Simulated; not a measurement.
**C4H10Si: a spread of methods and bases**

Aim: run C4H10Si under a spread of inputs, and see what each costs and gives.

Computed with an electronic-structure code, Gaussian basis. Level: the settings change from run to run.

## 1. The relaxed structure

An earlier PBE0-D4 in a triple-zeta def2 set relaxation fixed the geometry.

SMILES `C=C([SiH3])CC`, 15 atoms, charge 0, spin multiplicity 1.

Atoms are counted from 1 here; the program's logs count them from 0.

Bond lengths: C1–C2 1.333 Å, C1–H6 1.089 Å, C1–H7 1.085 Å, C2–Si3 1.871 Å, C2–C4 1.504 Å, Si3–H8 1.490 Å, Si3–H9 1.486 Å, Si3–H10 1.489 Å, C4–C5 1.524 Å, C4–H11 1.095 Å, C4–H12 1.097 Å, C5–H13 1.092 Å, C5–H14 1.092 Å, C5–H15 1.093 Å. Angles: C2–C1–H6 121.4°, C2–C1–H7 122.3°, H6–C1–H7 116.3°, C1–C2–Si3 118.8°, C1–C2–C4 121.5°, Si3–C2–C4 119.7°, C2–Si3–H8 110.1°, C2–Si3–H9 109.2°, C2–Si3–H10 112.1°, H8–Si3–H9 109.5°, H8–Si3–H10 107.2°, H9–Si3–H10 108.7°, C2–C4–C5 113.3°, C2–C4–H11 109.1°, C2–C4–H12 109.0°, C5–C4–H11 109.8°, C5–C4–H12 108.8°, H11–C4–H12 106.5° and more.

## 2. BHLYP/def2-TZVPD

Options: charge -1, multiplicity 2, atoms shaken by 0.15 Å, finite nuclei, high accuracy, the search for lower states set to off.

in.yaml

```yaml
crystal:
  periodic: [false, false, false]
  atoms:
    - {symbol: C, position_ang: [0.277995, 1.317564, 1.545909]}
    - {symbol: C, position_ang: [0.059331, 0.333736, 0.603790]}
    - {symbol: Si, position_ang: [-1.711720, 0.658195, -0.705187]}
    - {symbol: C, position_ang: [0.848555, -0.838872, 0.128491]}
    - {symbol: C, position_ang: [1.105131, -0.959419, -1.386623]}
    - {symbol: H, position_ang: [0.957620, 0.837112, 1.797167]}
    - {symbol: H, position_ang: [-0.460313, 1.827390, 1.938022]}
    - {symbol: H, position_ang: [-2.651036, -0.542340, -0.736394]}
    - {symbol: H, position_ang: [-2.265454, 1.984136, 0.147522]}
    - {symbol: H, position_ang: [-1.396996, 1.166513, -2.134641]}
    - {symbol: H, position_ang: [1.309186, -1.270573, 1.304353]}
    - {symbol: H, position_ang: [-0.202566, -1.956014, 0.349068]}
    - {symbol: H, position_ang: [2.069545, -0.134858, -1.142765]}
    - {symbol: H, position_ang: [1.674748, -1.927960, -0.969463]}
    - {symbol: H, position_ang: [0.505002, -0.904405, -1.933262]}
basis:
  gaussian: {orbitals: def2-TZVPD, nuclear_model: gaussian}
total_charge: -1
magnetization: {spin_polarized: true, initial_magnetization: 1}
hamiltonian: {xc: {name: BHLYP}}
accuracy: high
scf: {lower_state_search: off}
output: {forces: true}
```

The run is started by

```
> dft run in.yaml --threads 4 --pin off --events-out ev --progress --plain --max-ram 10444MiB
```

Log:

```text
Functional definition: BHLYP
  name "BHLYP"
  cite "Becke, J. Chem. Phys. 98, 1372 (1993) doi:10.1063/1.464304"
  cite "Becke, Phys. Rev. A 38, 3098 (1988) doi:10.1103/PhysRevA.38.3098"
  cite "Lee, Yang & Parr, Phys. Rev. B 37, 785 (1988) doi:10.1103/PhysRevB.37.785"
  parameter a = 0.5
  exchange = (1 - a)*b88_x + a*exact_x
  correlation = lyp_c
these checks for a lower state are left out or cut short: stability, starts, cluster_reference, orbital_swaps, neighbouring_geometries, increment
4826 factors; integrals over basis functions are off by at most 4.2e-9 eV
mean field evaluation 1: about -12167.6194 eV, gradient 3.7e1 eV
mean field evaluation 2: about -12161.1755 eV, gradient 4.6e1 eV
mean field evaluation 4: about -12174.5718 eV, gradient 4.7e0 eV
mean field evaluation 8: about -12174.7682 eV, gradient 5.0e-1 eV
mean field evaluation 16: about -12174.7789 eV, gradient 1.1e-2 eV
mean field evaluation 32: about -12174.7789 eV, gradient 1.9e-5 eV
mean field -12174.77889694 eV, -447.4148721009 hartree, gradient 6.2e-8 eV, S^2 0.765588; 0 other end points of the search recorded, 0 dependent functions left out
the calculation of the forces begins
reference -12174.77892898 eV, -447.4148732785 hartree; 25, 24 occupied and 256, 257 virtual orbitals, 4826 factors
Total energy: -12174.77892898 eV, -447.4148732785 hartree
Atom 0 at     0.277995     1.317564     1.545909 Å, force    -7.204796     1.610936    -7.748667 eV/Å
Atom 1 at     0.059331     0.333736     0.603790 Å, force    -3.010220     0.325117    -4.531193 eV/Å
Atom 2 at    -1.711720     0.658195    -0.705187 Å, force     1.890711     1.359202     2.253600 eV/Å
Atom 3 at     0.848555    -0.838872     0.128491 Å, force    -6.220876     0.257105     6.184036 eV/Å
Atom 4 at     1.105131    -0.959419    -1.386623 Å, force    23.334005    -1.929102    21.360947 eV/Å
Atom 5 at     0.957620     0.837112     1.797167 Å, force    12.254032    -5.360111     7.083865 eV/Å
Atom 6 at    -0.460313     1.827390     1.938022 Å, force    -2.981556     2.526375     2.184825 eV/Å
Atom 7 at    -2.651036    -0.542340    -0.736394 Å, force     0.293333     0.799790    -0.102893 eV/Å
Atom 8 at    -2.265454     1.984136     0.147522 Å, force     0.185581    -1.750335    -1.321996 eV/Å
Atom 9 at    -1.396996     1.166513    -2.134641 Å, force    -0.496397    -0.425061     0.853502 eV/Å
Atom 10 at     1.309186    -1.270573     1.304353 Å, force     0.285461     1.006173    -4.640976 eV/Å
Atom 11 at    -0.202566    -1.956014     0.349068 Å, force     1.303233     1.103767    -0.673116 eV/Å
Atom 12 at     2.069545    -0.134858    -1.142765 Å, force    -2.743606    -1.874179    -2.899897 eV/Å
Atom 13 at     1.674748    -1.927960    -0.969463 Å, force    -1.003015     0.859700    -3.485157 eV/Å
Atom 14 at     0.505002    -0.904405    -1.933262 Å, force   -15.885889     1.490623   -14.516880 eV/Å
Dipole moment:    -0.061868     0.414657    -0.270859 e Å
Checks for a lower state left out: stability, starts, cluster_reference, orbital_swaps, neighbouring_geometries, increment
```

It took 31 s on 4 threads of Intel Xeon Platinum 8488C, shared host; peak memory 2.5 GiB.

Largest force 31.694 eV/Å, ⟨S²⟩ 0.766.

## 3. PBE0/STO-3G

Set apart from the defaults: coordinates scaled by 1.05, a grid of angular degree 23, D4 dispersion, the search for lower states set to full.

in.yaml

```yaml
crystal:
  periodic: [false, false, false]
  atoms:
    - {symbol: C, position_ang: [0.114392, 1.110125, 1.727379]}
    - {symbol: C, position_ang: [-0.212198, 0.302621, 0.632429]}
    - {symbol: Si, position_ang: [-1.705663, 0.838613, -0.526430]}
    - {symbol: C, position_ang: [0.581195, -1.026488, 0.320989]}
    - {symbol: C, position_ang: [1.320647, -1.005542, -1.098432]}
    - {symbol: H, position_ang: [0.969213, 0.836263, 2.435292]}
    - {symbol: H, position_ang: [-0.452764, 2.069005, 1.966910]}
    - {symbol: H, position_ang: [-2.718139, -0.343580, -0.681514]}
    - {symbol: H, position_ang: [-2.430344, 2.066733, 0.106713]}
    - {symbol: H, position_ang: [-1.224598, 1.226173, -1.962301]}
    - {symbol: H, position_ang: [1.349164, -1.211607, 1.156854]}
    - {symbol: H, position_ang: [-0.150731, -1.915353, 0.345872]}
    - {symbol: H, position_ang: [2.067382, -0.136909, -1.157471]}
    - {symbol: H, position_ang: [1.894176, -1.982934, -1.273633]}
    - {symbol: H, position_ang: [0.575272, -0.880565, -1.962000]}
basis:
  gaussian: {orbitals: STO-3G, final_grid: {core_spheres: 8, valence_spheres: 7, degree: 23}}
hamiltonian: {xc: {name: PBE0}, dispersion: d4}
scf: {lower_state_search: full}
```

The command is unchanged.

Log:

```text
Functional definition: PBE0
  name "PBE0"
  cite "Adamo & Barone, J. Chem. Phys. 110, 6158 (1999) doi:10.1063/1.478522"
  cite "Perdew, Burke & Ernzerhof, Phys. Rev. Lett. 77, 3865 (1996) doi:10.1103/PhysRevLett.77.3865"
  parent pbe
  parameter a = 0.25
  parameter kappa = 0.804
  parameter beta = 0.06672455060314922
  exchange = (1 - a)*pbe_x(kappa = kappa, mu = beta*pi^2/3) + a*exact_x
  correlation = pbe_c(beta = beta)
513 factors; integrals over basis functions are off by at most 3.8e-5 eV
mean field evaluation 1: about -12035.9110 eV, gradient 1.5e1 eV
mean field evaluation 2: about -12035.8130 eV, gradient 1.4e1 eV
mean field evaluation 4: about -12036.5330 eV, gradient 3.8e0 eV
mean field evaluation 8: about -12036.5737 eV, gradient 1.6e-2 eV
mean field -12036.57367155 eV, -442.3359237467 hartree, gradient 2.6e-5 eV, S^2 0.000000; 0 other end points of the search recorded, 0 dependent functions left out
reference -12036.57368498 eV, -442.3359242402 hartree; 24, 24 occupied and 15, 15 virtual orbitals, 513 factors
Total energy: -12036.83943294 eV, -442.3456902978 hartree
```

Run time: 0.25 s. Hardware: 4 threads of Intel Xeon Platinum 8488C, shared host.

## 4. CAM-B3LYP/ANO-RCC-VTZP

Options: a point charge of -1.00 e beside it.

in.yaml

```yaml
crystal:
  periodic: [false, false, false]
  atoms:
    - {symbol: C, position_ang: [0.108945, 1.057262, 1.645123]}
    - {symbol: C, position_ang: [-0.202093, 0.288210, 0.602313]}
    - {symbol: Si, position_ang: [-1.624441, 0.798679, -0.501362]}
    - {symbol: C, position_ang: [0.553519, -0.977607, 0.305704]}
    - {symbol: C, position_ang: [1.257759, -0.957659, -1.046126]}
    - {symbol: H, position_ang: [0.923060, 0.796441, 2.319326]}
    - {symbol: H, position_ang: [-0.431204, 1.970481, 1.873248]}
    - {symbol: H, position_ang: [-2.588704, -0.327219, -0.649061]}
    - {symbol: H, position_ang: [-2.314613, 1.968318, 0.101631]}
    - {symbol: H, position_ang: [-1.166284, 1.167783, -1.868858]}
    - {symbol: H, position_ang: [1.284918, -1.153912, 1.101766]}
    - {symbol: H, position_ang: [-0.143553, -1.824146, 0.329402]}
    - {symbol: H, position_ang: [1.968935, -0.130389, -1.102353]}
    - {symbol: H, position_ang: [1.803977, -1.888509, -1.212984]}
    - {symbol: H, position_ang: [0.547879, -0.838633, -1.868571]}
basis:
  gaussian: {orbitals: ANO-RCC-VTZP, point_charges: [{charge: -1.00, position_ang: [6.118, -0.355, -0.282]}]}
hamiltonian: {xc: {name: CAM-B3LYP}}
output: {forces: true}
```

Launched as before.

Log:

```text
Functional definition: CAM-B3LYP
  name "CAM-B3LYP"
  cite "Yanai, Tew & Handy, Chem. Phys. Lett. 393, 51 (2004) doi:10.1016/j.cplett.2004.06.011"
  cite "Iikura, Tsuneda, Yanai & Hirao, J. Chem. Phys. 115, 3540 (2001) doi:10.1063/1.1383587"
  cite "Becke, Phys. Rev. A 38, 3098 (1988) doi:10.1103/PhysRevA.38.3098"
  cite "Lee, Yang & Parr, Phys. Rev. B 37, 785 (1988) doi:10.1103/PhysRevB.37.785"
  cite "Vosko, Wilk & Nusair, Can. J. Phys. 58, 1200 (1980) doi:10.1139/p80-159"
  parameter alpha = 0.19
  parameter beta = 0.46
  parameter omega = 0.33/bohr
  parameter ac = 0.81
  # Exact exchange under (alpha + beta erf(omega r))/r, Becke's under what is left of 1/r.
  exchange = (1 - alpha - beta)*b88_x + beta*b88_x_sr(omega) + alpha*exact_x + beta*exact_x_lr(omega)
  correlation = (1 - ac)*vwn5_c + ac*lyp_c
1790 factors; their error is unknown
620 factors; integrals over basis functions are off by at most 1.0e-5 eV
mean field evaluation 1: about -12199.1692 eV, gradient 5.5e1 eV
mean field evaluation 2: about -12200.0060 eV, gradient 5.0e1 eV
mean field evaluation 4: about -12206.1538 eV, gradient 3.2e0 eV
mean field evaluation 8: about -12206.1785 eV, gradient 3.3e-2 eV
mean field evaluation 16: about -12206.2047 eV, gradient 2.4e-5 eV
mean field -12206.20472076 eV, -448.5697498251 hartree, gradient 2.4e-5 eV, S^2 0.000000; 0 other end points of the search recorded, 0 dependent functions left out
the calculation of the forces begins
reference -12206.20488596 eV, -448.5697558962 hartree; 24, 24 occupied and 270, 270 virtual orbitals, 1790 factors
Total energy: -12206.20488596 eV, -448.5697558962 hartree
Relativity: scalar
Atom 0 at     0.108945     1.057262     1.645123 Å, force    -0.050479    -0.120815    -0.064878 eV/Å
Atom 1 at    -0.202093     0.288210     0.602313 Å, force    -0.074222     0.226151     0.237298 eV/Å
Atom 2 at    -1.624441     0.798679    -0.501362 Å, force     0.153806    -0.011168    -0.034033 eV/Å
Atom 3 at     0.553519    -0.977607     0.305704 Å, force     0.044342    -0.167193     0.110925 eV/Å
Atom 4 at     1.257759    -0.957659    -1.046126 Å, force     0.115629     0.041244    -0.152920 eV/Å
Atom 5 at     0.923060     0.796441     2.319326 Å, force    -0.079764     0.047742    -0.122851 eV/Å
Atom 6 at    -0.431204     1.970481     1.873248 Å, force     0.055954    -0.075341    -0.032063 eV/Å
Atom 7 at    -2.588704    -0.327219    -0.649061 Å, force     0.026065     0.107329     0.003470 eV/Å
Atom 8 at    -2.314613     1.968318     0.101631 Å, force     0.003721    -0.086437    -0.060868 eV/Å
Atom 9 at    -1.166284     1.167783    -1.868858 Å, force    -0.108681    -0.017425     0.122336 eV/Å
Atom 10 at     1.284918    -1.153912     1.101766 Å, force    -0.063745     0.038624    -0.148634 eV/Å
Atom 11 at    -0.143553    -1.824146     0.329402 Å, force     0.032641     0.069060     0.011404 eV/Å
Atom 12 at     1.968935    -0.130389    -1.102353 Å, force    -0.004940    -0.183180     0.029201 eV/Å
Atom 13 at     1.803977    -1.888509    -1.212984 Å, force    -0.006495     0.164446     0.042856 eV/Å
Atom 14 at     0.547879    -0.838633    -1.868571 Å, force     0.006583    -0.025244     0.055791 eV/Å
Dipole moment:     0.404963    -0.119081     0.057899 e Å
```

Wall time 16 s (4 threads of Intel Xeon Platinum 8488C, shared host); peak memory 1.8 GiB.

Largest force 0.336 eV/Å, dipole 2.05 D.

## 5. PBE-QIDH/pcseg-2

Set apart from the defaults: charge -1, multiplicity 2, relativity set to scalar.

Edit in.yaml of step 4 so:

```diff
@@ -19,4 +19,6 @@
 basis:
-  gaussian: {orbitals: ANO-RCC-VTZP, point_charges: [{charge: -1.00, position_ang: [6.118, -0.355, -0.282]}]}
-hamiltonian: {xc: {name: CAM-B3LYP}}
+  gaussian: {orbitals: pcseg-2}
+total_charge: -1
+magnetization: {spin_polarized: true, initial_magnetization: 1}
+hamiltonian: {xc: {name: PBE-QIDH}, pseudopotentials: {relativity: scalar}}
 output: {forces: true}
```

Launched as before.

Log:

```text
Functional definition: PBE-QIDH
  name "PBE-QIDH"
  cite "Brémond, Sancho-García, Pérez-Jiménez & Adamo, J. Chem. Phys. 141, 031101 (2014) doi:10.1063/1.4890314"
  cite "Perdew, Burke & Ernzerhof, Phys. Rev. Lett. 77, 3865 (1996) doi:10.1103/PhysRevLett.77.3865"
  parameter a = 3^(-1/3)
  parameter c = 1/3
  exchange = (1 - a)*pbe_x + a*exact_x
  correlation = (1 - c)*pbe_c + c*(mp2_os + mp2_ss)
1702 factors; integrals over basis functions are off by at most 1.2e-3 eV
mean field evaluation 1: about -12180.0456 eV, gradient 2.8e1 eV
mean field evaluation 2: about -12180.2929 eV, gradient 2.8e1 eV
mean field evaluation 4: about -12184.5546 eV, gradient 4.4e0 eV
mean field evaluation 8: about -12184.6759 eV, gradient 4.0e-1 eV
mean field evaluation 16: about -12184.6823 eV, gradient 2.0e-2 eV
mean field evaluation 32: about -12184.6823 eV, gradient 3.8e-5 eV
mean field -12184.68233019 eV, -447.7788165602 hartree, gradient 1.0e-5 eV, S^2 0.757894; 5 other end points of the search recorded, 0 dependent functions left out
9 core orbitals not correlated: weight in the atoms' cores, before any rotation towards them, 1.000 or more for the frozen orbitals, at most 0.000 for the correlated occupied ones
reference -12184.68234907 eV, -447.7788172541 hartree; 16, 15 occupied and 269, 270 virtual orbitals, 1702 factors
second order -25.37035817 eV of doubles, -0.00000000 eV of singles
the calculation of the forces begins
mean field evaluation 64: about -12184.6823 eV, gradient 1.0e-5 eV
Total energy: -12193.13913513 eV, -448.0895984094 hartree
Relativity: scalar
Atom 0 at     0.108945     1.057262     1.645123 Å, force     1.161689     2.272942     3.334398 eV/Å
Atom 1 at    -0.202093     0.288210     0.602313 Å, force    -1.844010    -1.727925    -3.783144 eV/Å
Atom 2 at    -1.624441     0.798679    -0.501362 Å, force     1.941839    -0.789030     1.353828 eV/Å
Atom 3 at     0.553519    -0.977607     0.305704 Å, force    -0.471687     0.694101    -0.080677 eV/Å
Atom 4 at     1.257759    -0.957659    -1.046126 Å, force     0.052442    -0.042190     0.053456 eV/Å
Atom 5 at     0.923060     0.796441     2.319326 Å, force    -0.086231     0.123380    -0.060951 eV/Å
Atom 6 at    -0.431204     1.970481     1.873248 Å, force     0.125923    -0.126934     0.085737 eV/Å
Atom 7 at    -2.588704    -0.327219    -0.649061 Å, force    -0.334609    -0.056760    -0.372811 eV/Å
Atom 8 at    -2.314613     1.968318     0.101631 Å, force    -0.126858     0.056961    -0.155603 eV/Å
Atom 9 at    -1.166284     1.167783    -1.868858 Å, force    -0.461696     0.154158    -0.357411 eV/Å
Atom 10 at     1.284918    -1.153912     1.101766 Å, force    -0.060753     0.020405    -0.072576 eV/Å
Atom 11 at    -0.143553    -1.824146     0.329402 Å, force     0.074483    -0.345528    -0.099457 eV/Å
Atom 12 at     1.968935    -0.130389    -1.102353 Å, force    -0.170567    -0.067723     0.053236 eV/Å
Atom 13 at     1.803977    -1.888509    -1.212984 Å, force     0.087233    -0.166744    -0.097029 eV/Å
Atom 14 at     0.547879    -0.838633    -1.868571 Å, force     0.112802     0.000888     0.199005 eV/Å
Dipole moment:     0.061158    -0.204852    -0.453154 e Å
```

It took 34 s on 4 threads of Intel Xeon Platinum 8488C, shared host; peak memory 1.5 GiB.

Largest force 4.550 eV/Å, ⟨S²⟩ 0.758.

## 6. wB97/def2-SVPD

Options: relativity set to none.

Edit in.yaml of step 5 so:

```diff
@@ -19,6 +19,3 @@
 basis:
-  gaussian: {orbitals: pcseg-2}
-total_charge: -1
-magnetization: {spin_polarized: true, initial_magnetization: 1}
-hamiltonian: {xc: {name: PBE-QIDH}, pseudopotentials: {relativity: scalar}}
-output: {forces: true}
+  gaussian: {orbitals: def2-SVPD}
+hamiltonian: {xc: {name: wB97}, pseudopotentials: {relativity: none}}
```

The command is unchanged.

Log:

```text
Functional definition: wB97
  name "wB97"
  cite "Chai & Head-Gordon, J. Chem. Phys. 128, 084106 (2008) doi:10.1063/1.2834918"
  cite "Becke, J. Chem. Phys. 107, 8554 (1997) doi:10.1063/1.475007"
  parameter omega = 0.4/bohr
  parameter cx1 = 1.13116
  parameter cx2 = -2.74915
  parameter cx3 = 12.0900
  parameter cx4 = -5.71642
  parameter css1 = -2.55352
  parameter css2 = 11.8926
  parameter css3 = -26.9452
  parameter css4 = 17.0927
  parameter cos1 = 3.99051
  parameter cos2 = -17.0066
  parameter cos3 = 1.07292
  parameter cos4 = 8.88211
  # The coefficients of nought are those of the uniform gas.
  exchange = spin_sum(e_x_unif_sr(omega)*poly(b97_u_x, 1, cx1, cx2, cx3, cx4)) + exact_x_lr(omega)
  correlation = spin_sum(e_c_pw_same_spin*poly(b97_u_same, 1, css1, css2, css3, css4))
      + integral(e_c_pw_opposite_spin*poly(b97_u_opposite, 1, cos1, cos2, cos3, cos4))
1544 factors; their error is unknown
813 factors; integrals over basis functions are off by at most 7.1e-6 eV
mean field evaluation 1: about -12179.0838 eV, gradient 3.1e1 eV
mean field evaluation 2: about -12180.8316 eV, gradient 1.9e1 eV
mean field evaluation 4: about -12181.7637 eV, gradient 1.2e0 eV
mean field evaluation 8: about -12181.6878 eV, gradient 3.2e-1 eV
mean field evaluation 16: about -12181.6881 eV, gradient 2.7e-5 eV
mean field -12181.68807705 eV, -447.6687797869 hartree, gradient 2.7e-5 eV, S^2 0.000000; 0 other end points of the search recorded, 0 dependent functions left out
reference -12181.68806450 eV, -447.6687793256 hartree; 24, 24 occupied and 160, 160 virtual orbitals, 1544 factors
Total energy: -12181.68806450 eV, -447.6687793256 hartree
```

Run time: 3.6 s. Hardware: 4 threads of Intel Xeon Platinum 8488C, shared host; peak memory 0.48 GiB.

## 7. SPW92/6-31G

Set apart from the defaults: a point charge of 2.00 e beside it.

Edit in.yaml of step 6 so:

```diff
@@ -19,3 +19,3 @@
 basis:
-  gaussian: {orbitals: def2-SVPD}
-hamiltonian: {xc: {name: wB97}, pseudopotentials: {relativity: none}}
+  gaussian: {orbitals: 6-31G, point_charges: [{charge: 2.00, position_ang: [6.135, -0.440, 0.997]}]}
+hamiltonian: {xc: {name: SPW92}}
```

Launched as before.

Log:

```text
Functional definition: SPW92
  name "SPW92"
  cite "Dirac, Proc. Camb. Phil. Soc. 26, 376 (1930) doi:10.1017/S0305004100016108"
  cite "Slater, Phys. Rev. 81, 385 (1951) doi:10.1103/PhysRev.81.385"
  cite "Perdew & Wang, Phys. Rev. B 45, 13244 (1992) doi:10.1103/PhysRevB.45.13244"
  exchange = slater_x
  correlation = pw_c
968 factors; integrals over basis functions are off by at most 2.3e-4 eV
mean field evaluation 1: about -12101.6302 eV, gradient 6.4e1 eV
mean field evaluation 2: about -12086.4840 eV, gradient 9.6e1 eV
mean field evaluation 4: about -12112.3034 eV, gradient 1.1e1 eV
mean field evaluation 8: about -12112.6218 eV, gradient 8.3e-2 eV
mean field evaluation 16: about -12112.6218 eV, gradient 1.3e-5 eV
mean field -12112.62178905 eV, -445.1306405178 hartree, gradient 1.3e-5 eV, S^2 0.000000; 0 other end points of the search recorded, 0 dependent functions left out
reference -12112.62182035 eV, -445.1306416678 hartree; 24, 24 occupied and 45, 45 virtual orbitals, 968 factors
Total energy: -12112.62182035 eV, -445.1306416678 hartree
```

Wall time 0.4 s (4 threads of Intel Xeon Platinum 8488C, shared host).

## 8. CAM-B3LYP/def2-TZVPD

Options: density fitting with cc-pVTZ-jkfit, D3(BJ) dispersion, high accuracy, the search for lower states set to light.

Edit in.yaml of step 7 so:

```diff
@@ -19,3 +19,5 @@
 basis:
-  gaussian: {orbitals: 6-31G, point_charges: [{charge: 2.00, position_ang: [6.135, -0.440, 0.997]}]}
-hamiltonian: {xc: {name: SPW92}}
+  gaussian: {orbitals: def2-TZVPD, fitting: {mean_field: cc-pVTZ-jkfit}}
+hamiltonian: {xc: {name: CAM-B3LYP}, dispersion: d3bj}
+accuracy: high
+scf: {lower_state_search: light}
```

Same command.

Log:

```text
Functional definition: CAM-B3LYP
  name "CAM-B3LYP"
  cite "Yanai, Tew & Handy, Chem. Phys. Lett. 393, 51 (2004) doi:10.1016/j.cplett.2004.06.011"
  cite "Iikura, Tsuneda, Yanai & Hirao, J. Chem. Phys. 115, 3540 (2001) doi:10.1063/1.1383587"
  cite "Becke, Phys. Rev. A 38, 3098 (1988) doi:10.1103/PhysRevA.38.3098"
  cite "Lee, Yang & Parr, Phys. Rev. B 37, 785 (1988) doi:10.1103/PhysRevB.37.785"
  cite "Vosko, Wilk & Nusair, Can. J. Phys. 58, 1200 (1980) doi:10.1139/p80-159"
  parameter alpha = 0.19
  parameter beta = 0.46
  parameter omega = 0.33/bohr
  parameter ac = 0.81
  # Exact exchange under (alpha + beta erf(omega r))/r, Becke's under what is left of 1/r.
  exchange = (1 - alpha - beta)*b88_x + beta*b88_x_sr(omega) + alpha*exact_x + beta*exact_x_lr(omega)
  correlation = (1 - ac)*vwn5_c + ac*lyp_c
737 factors; integrals over basis functions are off by at most 3.2e-1 eV
737 factors; integrals over basis functions are off by at most 2.4e-4 eV
mean field evaluation 1: about -12180.0957 eV, gradient 5.6e1 eV
mean field evaluation 2: about -12180.6907 eV, gradient 5.3e1 eV
mean field evaluation 4: about -12187.5181 eV, gradient 3.6e0 eV
mean field evaluation 8: about -12187.5480 eV, gradient 3.5e-2 eV
mean field evaluation 16: about -12187.5480 eV, gradient 4.6e-6 eV
mean field -12187.54803316 eV, -447.8841292020 hartree, gradient 2.1e-8 eV, S^2 0.000000; 0 other end points of the search recorded, 0 dependent functions left out
reference -12187.54805977 eV, -447.8841301798 hartree; 24, 24 occupied and 257, 257 virtual orbitals, 737 factors
Total energy: -12187.82150483 eV, -447.8941791005 hartree
```

Run time: 5.5 s. Hardware: 4 threads of Intel Xeon Platinum 8488C, shared host; peak memory 1 GiB.

[end of part 1 of 2]
